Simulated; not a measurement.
# C: symmetry broken, then relaxed and further scans, part 2 of 4

The task, for C: disturb the structure and relax it again and break the symmetry and see whether a relaxation comes back.

DFT r2SCAN, scalar-relativistic, plane waves, PAW. The steps go on from the part before.

## Step 5: Relaxation of the disturbed structure

A COD entry behind a cell of this session may itself be a prediction, so a difference from it is no test against experiment.

input.yaml reads:

```yaml
crystal:
  lattice:
    - [2.5031934983, 0.0, 0.0]
    - [-1.2515967491, 2.1678291601, 0.0]
    - [0.0, 0.0, 4.1688841647]
  atoms:
    - { symbol: C, position: [0.3391661698, 0.6667608213, 0.0648178251] }
    - { symbol: C, position: [0.6684756801, 0.3439294286, 0.5678151123] }
    - { symbol: C, position: [0.3303749103, 0.6653909925, 0.4282389288] }
    - { symbol: C, position: [0.6619832398, 0.3239187575, 0.9391281338] }
basis:
  ecutwfc: 500
kpoints:
  mp_grid: { grid: [12, 12, 6] }
hamiltonian:
  xc: r2scan
scf:
  occupations: { method: gaussian, width: 0.05 }
output:
  forces: true
  stress: true
  eigenvalues: true
relax:
  adjacent_minimum: "off"
  f_tol: 0.01
  max_steps: 80
  cell: { stress_tol: 0.1 }
```

The run is started by

```console
$ dft run input.yaml --threads 2 --pin off --max-ram 5120MiB --backend cpu --events-out ev --progress --plain --runs-dir out
```

The log of the run:

```text
Warning: RAYON_NUM_THREADS=2 ignored (pool sized by the plan → 2); use --threads N
Engine: dft, aarch64-unknown-linux-gnu
Pseudopotentials: kind: paw
Pseudopotential: C, paw, valence charge 4, recommended cutoff 500 eV (meta_gga), C.paw
Functional definition: r2SCAN
  parameter k0 = 0.174
  parameter k1 = 0.065
  parameter a1 = 4.9479
  exchange = r2scan_x(k0 = k0, k1 = k1, a1 = a1)
  correlation = r2scan_c
Crystal: 4 atoms, lattice volume = 22.622 Å³
Basis set: ecut = 500 eV, 573 PW (Γ), exchange–correlation on 80×80×128 points (64 copies of the dense FFT grid, shifted against one another)
Bands: 12, of which v1, the nominal top of the filled ones, is band 8 counted from 1 (7 counted from 0)
Symmetry: 1 space group operations
Space group: P1 (ITA 1), of the structure as read, at distance tolerance 2.8e-5 Å
k-points: 436 of 864 (time reversal used)
Non-local potential: C, projectors of the file, l = 0: 2, l = 1: 2, l = 2: 1
PAW form: soft (Blöchl's): semilocal exchange-correlation on the pseudo side does not see the compensation charge
PAW frozen core: C, regenerated for the run's functional (the file was generated under x = pbe(κ = 0.804, μ = 0.2195149727645171), c = pbe(β = 0.06672455060314922))
PAW one-centre angular grid: C, 302 points (default); XC on 239 of its mesh's 2573 points in the sphere
Initial density: superposition of atomic densities (neutral atoms: chi_scale 0, normalization atom), corrected by the library's trained network
Initial wavefunctions: pseudopotential atomic-orbital guess
Functional: x = r2scan, c = r2scan; τ floored in thin density (d = 2e-4 eV/Å³)
SCF iter   1: F=—  HF=-1005.902100 eV  |F-HF|=—  |Δ(HF+E_count)|=         —  Δρ=1.01e-2  dr2=8.55e-3  dr2_τ=7.64e-1  ethr=1.77e-3  ⟨swp⟩=6.1  Hψ=31151  notcnv=0
preconditioner: auto → none  [insulator: Δε(μ)=2.671 eV  Ē_g=17.924 eV  σ=0.050 eV  W_gap=1.00  n_scr=2 (ndim 8)  ℏωp=31.2 eV  f_vac=0.000  D(μ)=0.00/eV (n_scr^D=0)  ε∞_Penn≈4.0]
SCF iter   2: F=—  HF=-1006.013398 eV  |F-HF|=—  |Δ(HF+E_count)|=   1.11e-1  Δρ=5.90e-3  dr2=2.48e-3  dr2_τ=1.35e-4  ethr=5.34e-5  ⟨swp⟩=2.0  Hψ=13956  notcnv=0
SCF iter   3: F=—  HF=-1006.013343 eV  |F-HF|=—  |Δ(HF+E_count)|=   5.54e-5  Δρ=8.00e-4  dr2=5.23e-5  dr2_τ=1.50e-5  ethr=1.55e-5  ⟨swp⟩=2.2  Hψ=8801  notcnv=0
SCF iter   4: F=—  HF=-1006.013357 eV  |F-HF|=—  |Δ(HF+E_count)|=   1.45e-5  Δρ=1.30e-4  dr2=1.86e-6  dr2_τ=2.14e-7  ethr=3.27e-7  ⟨swp⟩=2.7  Hψ=8916  notcnv=0
SCF iter   5: F=—  HF=-1006.013358 eV  |F-HF|=—  |Δ(HF+E_count)|=   8.16e-7  Δρ=4.84e-5  dr2=3.14e-7  dr2_τ=4.01e-8  ethr=1.16e-8  ⟨swp⟩=2.2  Hψ=8034  notcnv=0
SCF iter   6: F=-1006.013358 eV  HF=-1006.013358 eV  |F-HF|=1.96e-9  |Δ(HF+E_count)|=   1.33e-7  Δρ=1.54e-5  dr2=2.75e-8  dr2_τ=4.18e-9  ethr=6.25e-10  ⟨swp⟩=5.9  Hψ=25691  notcnv=0
SCF 1 converged in 6 iterations: F = -1006.013358 eV  dr2 = 2.75e-8
relax step   1: F+E_penalty+E_count = -1006.01335802 eV  Δ(F+E_penalty+E_count) = +0.000e0 eV  max|allowed force component| = 2.667e0 eV/Å  Δτ_max = 0.0000 Å  P = +0.244 GPa  Ω = 22.622 Å³  (6 SCF iters, dr2 threshold 1.00e-7 eV, accepted)
Crystal: 4 atoms, lattice volume = 22.648 Å³
Initial density: handed on by an earlier stage of this run
Initial wavefunctions: those handed on with the density
iter 1 solved again at ethr=2.91e-5 eV; its pass at ethr=3.10e-3 eV (dr2=4.66e-3 eV) is discarded
SCF iter   1: F=—  HF=-1006.088512 eV  |F-HF|=—  |Δ(HF+E_count)|=         —  Δρ=6.49e-3  dr2=4.73e-3  dr2_τ=1.50e-2  ethr=2.91e-5  ⟨swp⟩=1.4  Hψ=46436  notcnv=0
preconditioner: auto → none  [insulator: Δε(μ)=3.430 eV  Ē_g=17.905 eV  σ=0.050 eV  W_gap=1.00  n_scr=2 (ndim 8)  ℏωp=31.2 eV  f_vac=0.000  D(μ)=0.00/eV (n_scr^D=0)  ε∞_Penn≈4.0]
SCF iter   2: F=—  HF=-1006.091065 eV  |F-HF|=—  |Δ(HF+E_count)|=   2.55e-3  Δρ=3.16e-3  dr2=9.68e-4  dr2_τ=7.70e-5  ethr=2.91e-5  ⟨swp⟩=2.3  Hψ=9614  notcnv=0
SCF iter   3: F=—  HF=-1006.091237 eV  |F-HF|=—  |Δ(HF+E_count)|=   1.72e-4  Δρ=1.43e-3  dr2=2.09e-4  dr2_τ=2.13e-5  ethr=6.05e-6  ⟨swp⟩=2.1  Hψ=7495  notcnv=0
SCF iter   4: F=—  HF=-1006.091295 eV  |F-HF|=—  |Δ(HF+E_count)|=   5.71e-5  Δρ=2.27e-4  dr2=5.58e-6  dr2_τ=5.48e-7  ethr=1.31e-6  ⟨swp⟩=2.5  Hψ=8284  notcnv=0
SCF iter   5: F=—  HF=-1006.091296 eV  |F-HF|=—  |Δ(HF+E_count)|=   1.85e-6  Δρ=7.67e-5  dr2=9.32e-7  dr2_τ=1.36e-7  ethr=3.49e-8  ⟨swp⟩=2.2  Hψ=8414  notcnv=0
SCF iter   6: F=-1006.091296 eV  HF=-1006.091296 eV  |F-HF|=1.10e-8  |Δ(HF+E_count)|=   6.70e-8  Δρ=1.35e-5  dr2=1.39e-8  dr2_τ=1.20e-9  ethr=2.50e-9  ⟨swp⟩=6.0  Hψ=25671  notcnv=0
SCF 2 converged in 6 iterations: F = -1006.091296 eV  dr2 = 1.39e-8
relax step   2: F+E_penalty+E_count = -1006.09129646 eV  Δ(F+E_penalty+E_count) = -7.794e-2 eV  max|allowed force component| = 5.434e-1 eV/Å  Δτ_max = 0.0299 Å  P = -0.251 GPa  Ω = 22.648 Å³  energy of the carried Pulay correction = -1.199e-5 eV  (6 SCF iters, dr2 threshold 4.00e-7 eV, accepted)
Crystal: 4 atoms, lattice volume = 22.633 Å³
iter 1 solved again at ethr=2.22e-5 eV; its pass at ethr=3.10e-3 eV (dr2=3.56e-3 eV) is discarded
SCF iter   1: F=—  HF=-1006.112111 eV  |F-HF|=—  |Δ(HF+E_count)|=         —  Δρ=5.30e-3  dr2=3.50e-3  dr2_τ=4.44e-3  ethr=2.22e-5  ⟨swp⟩=1.7  Hψ=44913  notcnv=0
preconditioner: auto → none  [insulator: Δε(μ)=3.604 eV  Ē_g=17.920 eV  σ=0.050 eV  W_gap=1.00  n_scr=2 (ndim 8)  ℏωp=31.2 eV  f_vac=0.000  D(μ)=0.00/eV (n_scr^D=0)  ε∞_Penn≈4.0]
SCF iter   2: F=—  HF=-1006.112667 eV  |F-HF|=—  |Δ(HF+E_count)|=   5.56e-4  Δρ=2.40e-3  dr2=6.39e-4  dr2_τ=3.43e-5  ethr=2.19e-5  ⟨swp⟩=2.3  Hψ=7961  notcnv=0
SCF iter   3: F=—  HF=-1006.112705 eV  |F-HF|=—  |Δ(HF+E_count)|=   3.75e-5  Δρ=9.90e-4  dr2=2.10e-4  dr2_τ=2.45e-5  ethr=3.99e-6  ⟨swp⟩=2.3  Hψ=8192  notcnv=0
SCF iter   4: F=—  HF=-1006.112676 eV  |F-HF|=—  |Δ(HF+E_count)|=   2.81e-5  Δρ=2.28e-4  dr2=4.15e-6  dr2_τ=2.39e-7  ethr=1.31e-6  ⟨swp⟩=2.1  Hψ=7437  notcnv=0
SCF iter   5: F=-1006.112680 eV  HF=-1006.112680 eV  |F-HF|=2.58e-9  |Δ(HF+E_count)|=   3.16e-6  Δρ=3.38e-5  dr2=1.57e-7  dr2_τ=2.28e-8  ethr=2.50e-9  ⟨swp⟩=4.7  Hψ=28987  notcnv=0
SCF 3 converged in 5 iterations: F = -1006.112680 eV  dr2 = 1.57e-7
relax step   3: F+E_penalty+E_count = -1006.11267966 eV  Δ(F+E_penalty+E_count) = -2.138e-2 eV  max|allowed force component| = 3.194e-2 eV/Å  Δτ_max = 0.0086 Å  P = -0.214 GPa  Ω = 22.633 Å³  energy of the carried Pulay correction = -4.797e-6 eV  (5 SCF iters, dr2 threshold 4.00e-7 eV, accepted)
Crystal: 4 atoms, lattice volume = 22.627 Å³
iter 1 solved again at ethr=2.05e-8 eV; its pass at ethr=3.10e-3 eV (dr2=3.28e-6 eV) is discarded
SCF iter   1: F=—  HF=-1006.112732 eV  |F-HF|=—  |Δ(HF+E_count)|=         —  Δρ=1.69e-4  dr2=3.12e-6  dr2_τ=7.61e-6  ethr=2.05e-8  ⟨swp⟩=2.2  Hψ=41281  notcnv=0
preconditioner: auto → none  [insulator: Δε(μ)=3.597 eV  Ē_g=17.922 eV  σ=0.050 eV  W_gap=1.00  n_scr=2 (ndim 8)  ℏωp=31.2 eV  f_vac=0.000  D(μ)=0.00/eV (n_scr^D=0)  ε∞_Penn≈4.0]
SCF iter   2: F=—  HF=-1006.112734 eV  |F-HF|=—  |Δ(HF+E_count)|=   1.95e-6  Δρ=7.82e-5  dr2=5.49e-7  dr2_τ=1.97e-8  ethr=1.95e-8  ⟨swp⟩=2.4  Hψ=8813  notcnv=0
SCF iter   3: F=-1006.112734 eV  HF=-1006.112734 eV  |F-HF|=1.20e-7  |Δ(HF+E_count)|=   1.69e-7  Δρ=2.37e-5  dr2=1.64e-7  dr2_τ=1.42e-8  ethr=2.50e-9  ⟨swp⟩=5.7  Hψ=25092  notcnv=0
SCF 4 converged in 3 iterations: F = -1006.112734 eV  dr2 = 1.64e-7
relax step   4: F+E_penalty+E_count = -1006.11273392 eV  Δ(F+E_penalty+E_count) = -5.426e-5 eV  max|allowed force component| = 8.495e-4 eV/Å  Δτ_max = 0.0005 Å  P = -0.084 GPa  Ω = 22.627 Å³  energy of the carried Pulay correction = -2.113e-6 eV  (3 SCF iters, dr2 threshold 4.00e-7 eV, accepted)
Initial wavefunctions: pseudopotential atomic-orbital guess (no wavefunctions were taken with the density)
iter 1 solved again at ethr=1.64e-8 eV; its pass at ethr=3.10e-3 eV (dr2=2.63e-6 eV) is discarded
SCF iter   1: F=—  HF=-1006.112736 eV  |F-HF|=—  |Δ(HF+E_count)|=         —  Δρ=2.37e-5  dr2=1.64e-7  dr2_τ=1.42e-8  ethr=1.64e-8  ⟨swp⟩=3.9  Hψ=47896  notcnv=0
SCF iter   2: F=—  HF=-1006.112737 eV  |F-HF|=—  |Δ(HF+E_count)|=   9.45e-7  Δρ=1.15e-5  dr2=3.46e-8  dr2_τ=6.96e-9  ethr=1.03e-9  ⟨swp⟩=2.3  Hψ=8364  notcnv=0
SCF iter   3: F=—  HF=-1006.112737 eV  |F-HF|=—  |Δ(HF+E_count)|=   7.50e-9  Δρ=5.48e-6  dr2=1.70e-9  dr2_τ=9.27e-11  ethr=2.16e-10  ⟨swp⟩=2.0  Hψ=7371  notcnv=0
SCF iter   4: F=-1006.112737 eV  HF=-1006.112737 eV  |F-HF|=9.07e-11  |Δ(HF+E_count)|=   1.90e-9  Δρ=7.33e-7  dr2=1.36e-10  dr2_τ=1.81e-11  ethr=1.00e-12  ⟨swp⟩=3.5  Hψ=22168  notcnv=0
SCF 5 converged in 4 iterations: F = -1006.112737 eV  dr2 = 1.36e-10
relax step   5: F+E_penalty+E_count = -1006.11273663 eV  Δ(F+E_penalty+E_count) = -2.709e-6 eV  max|allowed force component| = 8.156e-4 eV/Å  Δτ_max = 0.0000 Å  P = -0.085 GPa  Ω = 22.627 Å³  stress off target by 9.53e-2 GPa  SCF on the basis re-selected at this cell (its energy is not comparable with the rows above)  (4 SCF iters)
basis re-selected at this cell: Δ(F+E_penalty+E_count) = -2.709e-6 eV, ΔP = -0.000 GPa vs the last step (what re-selecting the basis moved, of the pressure what is left beyond the Pulay correction that the steps carried, after the strain that the cell walked since its last selection, with what the two solves' SCF thresholds leave and, on support functions, any second-order correction that the steps lacked; it is no measure of the basis error at this ecutwfc). This SCF's stress stands 9.53e-2 GPa from its target on what of the cell is left free (relax.cell.stress_tol is 1.00e-1 GPa) and its largest allowed force component is 8.16e-4 eV/Å (relax.f_tol is 1.00e-2 eV/Å): within both
SCF converged after 4 iterations
Free energy (F): -1006.112737 eV
Harris-Foulkes:  -1006.112737 eV  (|F-HF|=9.07e-11)
Internal energy: -1006.112737 eV  (E = F + TS)
E sigma→0 (E₀):  -1006.112737 eV
Fermi energy:    15.437579 eV
--- Per-component energies (eV) ---
  E_band       = 61.078083
  E_kinetic    = 368.754413
  E_local      = -243.754634  (includes V_loc(G=0)·N_el)
  E_nonlocal   = 105.187227
  E_hartree    = 54.163004
  E_xc         = -191.860810
  E_vxc        = -265.131411  (∫ρ·V_xc dr)
  E_paw        = -402.895017  (= ΣΔE_a)
  E_vpaw       = -26.294406  (= ΣTr[D̂ρ^β])
  E_aug_tail   = 0.000017  (compensation charges beyond the density's cutoff)
  E_vtau       = 13.990858  (kinetic-family band-sum trace: ∫τ·v_τ [+ j·A + Jᵃ·Aᵃ] dr)
  E_ewald      = -695.607842
  E_core_change = -0.099095  (= ΣΔE_core)
  E_smearing   = -0.000000  (= −TS)
  E_closure    = -0.000000  (closes the sum)
  Σ components = -1006.112737   (vs F -1006.112737, Δ=0.00e0)
--- Forces (eV/Å), atoms counted from 1 ---
  atom   1  C     -0.00049490    -0.00014557     0.00057035
  atom   2  C      0.00021770    -0.00070204     0.00040006
  atom   3  C      0.00056548     0.00003203    -0.00038829
  atom   4  C     -0.00028827     0.00081560    -0.00058215
  max |Σ_I F_I| component: 2.45e-8 eV/Å
--- Stress (GPa, compression-positive) ---
       -0.090569      -0.002146       0.001912
       -0.002146      -0.092333       0.005912
        0.001912       0.005912      -0.071472
  P = ⅓ Tr σ = -0.0848 GPa (-0.848 kbar)
--- Band table (eV; the first three rows and the last of 436) ---
  k-point 0: bands = ["-9.3952", "-3.6536", "-0.7363", "10.3682", "10.3683", "13.1399", "13.6392", "13.6393", "18.8793", "18.8793", "19.2607", "22.0995"]
  k-point 1: bands = ["-9.1990", "-4.7524", "0.6993", "10.5239", "10.5239", "11.8419", "13.2954", "13.2955", "19.2564", "19.2564", "19.9944", "22.0806"]
  k-point 2: bands = ["-8.6131", "-6.3273", "3.2662", "9.1589", "10.9762", "10.9763", "12.5189", "12.5190", "20.1640", "20.1640", "21.0704", "21.9904"]
  k-point 435: bands = ["-2.3815", "-2.3815", "-0.0707", "-0.0707", "8.2384", "8.2385", "8.5203", "8.5204", "19.8456", "19.8456", "20.4787", "20.4789"]
--- Relaxed structure (4 steps of the walk, 4 accepted, 1 SCFs on fresh bases) ---
  F+E_penalty+E_count = -1006.11273663 eV   max|allowed force component| = 8.156e-4 eV/Å   (the final SCF, on the basis selected at the relaxed cell)
  cell:  # Å, volume = 22.6269 Å³
    - [2.503381963771581, 4.71224468438232e-6, -5.377480393888026e-6]
    - [-1.2516869009121812, 2.1679935406676116, -1.1729162105343637e-5]
    - [-8.955797015008773e-6, -2.772661504054046e-5, 4.1690811545872295]
  atoms:
    - { symbol: C, position: [0.3333415954958969, 0.6666579698475591, 0.06273150425664165] }
    - { symbol: C, position: [0.6666628103854858, 0.33334765790198106, 0.5627320769504359] }
    - { symbol: C, position: [0.33332494500029447, 0.6666762441628034, 0.4372678700136866] }
    - { symbol: C, position: [0.6666706491183227, 0.333318127987657, 0.9372685487792363] }
```

Wall time 68 s (2 threads of Arm Neoverse V1, shared host); peak memory 0.53 GiB.

Step by step:

| step | energy from step 1 (eV/cell) | largest force component (eV/Å) | pressure (GPa) | volume (Å³) |
| --- | --- | --- | --- | --- |
| 1 | 0.0000 | 2.6674 | 0.24 | 22.62 |
| 2 | -0.0779 | 0.5434 | -0.25 | 22.65 |
| 3 | -0.0993 | 0.0319 | -0.21 | 22.63 |
| 4 | -0.0994 | 0.0008 | -0.08 | 22.63 |
| 5 | -0.0994 | 0.0008 | -0.08 | 22.63 |

Step 1 is the start. Step 5 repeats the geometry before it on a plane-wave basis chosen anew for that cell, so its energy need not be comparable with the rows above.

|  | before | after | change |
| --- | --- | --- | --- |
| a (Å) | 2.503 | 2.503 | 0.0 % |
| b (Å) | 2.503 | 2.503 | 0.0 % |
| c (Å) | 4.169 | 4.169 | 0.0 % |
| volume (Å³/atom) | 5.66 | 5.66 | 0.0 % |
| shortest distance (Å) | 1.515 | 1.537 | +1.4 % |
| space group (0.01 Å) | P1 | P6_3/mmc | changed |

(Continued in part 3 of 4.)
